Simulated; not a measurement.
**ZrH2 (singlet): inputs that go wrong at scale of all distances = 1.133**

2 inputs are run for ZrH2 (singlet) as typed; the log has to tell whether the result can be used and what must change.

Program: an electronic-structure code, Gaussian basis. Level of theory: the settings change from run to run. These are calculated values, not measurements.

15 further runs of the same task are left out: 4 for a known fault of the program, 10 that didn't finish, 1 set aside as unsound or not needed.

## (1) The geometry

The geometry derives from a PBE0/def2-TZVP stationary point (not a proven minimum). All distances are scaled together. No spin-orbit coupling is included. Elements past krypton take def2 core potentials.

3 atoms, charge 0, spin multiplicity 1.

Atoms are counted from 1 here; the program's logs count them from 0.

Bond lengths: Zr1–H2 2.185 Å, Zr1–H3 2.185 Å. Angles: H2–Zr1–H3 180.0°.

## (2) Attempt 1

Input file in.yaml:

```yaml
crystal:
  periodic: [false, false, false]
  atoms:
    - {symbol: Zr, position_ang: [0.000000, 0.000000, 0.000000]}
    - {symbol: H, position_ang: [0.000000, 0.000000, -2.185330]}
    - {symbol: H, position_ang: [0.000000, 0.000000, 2.185330]}
basis:
  gaussian: {orbitals: def2-SVP}
magnetization: {spin_polarized: false}
correlation: {method: mp4, electrons: valence}
```

Started as:

```sh
$ dft run in.yaml --threads 1 --pin off --events-out ev --progress --plain --max-ram 2393MiB
```

Log:

```text
Error: YAML parse error: error: line 10 column 23: unknown variant `mp4`, expected one of mp2, rpa, ccsd, ccsd_t, bccd, bccd_t, ccsdt, ccsdt_q, ccsdt_q_b, ccsdtq, fci, sc_nevpt2, fic_nevpt4_sd, fic_mrcisd_q, fic_mrcisd_q_relaxed
  --> <input>:10:23
   |
 8 |   gaussian: {orbitals: def2-SVP}
 9 | magnetization: {spin_polarized: false}
10 | correlation: {method: mp4, electrons: valence}
   |                       ^ unknown variant `mp4`, expected one of mp2, rpa, ccsd, ccsd_t, bccd, bccd_t, ccsdt, ccsdt_q, ccsdt_q_b, ccsdtq, fci, sc_nevpt2, fic_nevpt4_sd, fic_mrcisd_q, fic_mrcisd_q_relaxed
```

Run time: 0.03 s. Hardware: 1 thread of Arm Neoverse V2, shared host.

Diagnosis: The run was refused. The method's name isn't one that the program knows. Cure: name one from the list in the message.

## (3) Attempt 2

Input file in.yaml:

```yaml
crystal:
  periodic: [false, false, false]
  atoms:
    - {symbol: Zr, position_ang: [0.000000, 0.000000, 0.000000]}
    - {symbol: H, position_ang: [0.000000, 0.000000, -2.185330]}
    - {symbol: H, position_ang: [0.000000, 0.000000, 2.185330]}
basis:
  gaussian: {orbitals: def2-SVP}
magnetization: {spin_polarized: false}
correlation: {method: ccsd_t, frozen_orbitals: {Zr: 0}}
```

The command is unchanged.

Log:

```text
Functional definition: HF
  name "HF"
  cite "Fock, Z. Phys. 61, 126 (1930) doi:10.1007/BF01340294"
  parent pbe
  exchange = exact_x
  correlation = 0
Error: "frozen_orbitals" has no count for H
```

Wall time 0.03 s (1 thread of Arm Neoverse V2, shared host).

**Diagnosis.** The run was refused. The frozen-orbital counts are incomplete or too large. Cure: leave frozen_orbitals out, or give each element a count that its core has.

## (4) Summary

| attempt | level | ended | cause | time |
| --- | --- | --- | --- | --- |
| 1 | 'mp4'/def2-SVP | refused | the method's name isn't one that the program knows | 0.03 s |
| 2 | CCSD(T) on RHF/def2-SVP | refused | the frozen-orbital counts are incomplete or too large | 0.03 s |

2 refused.
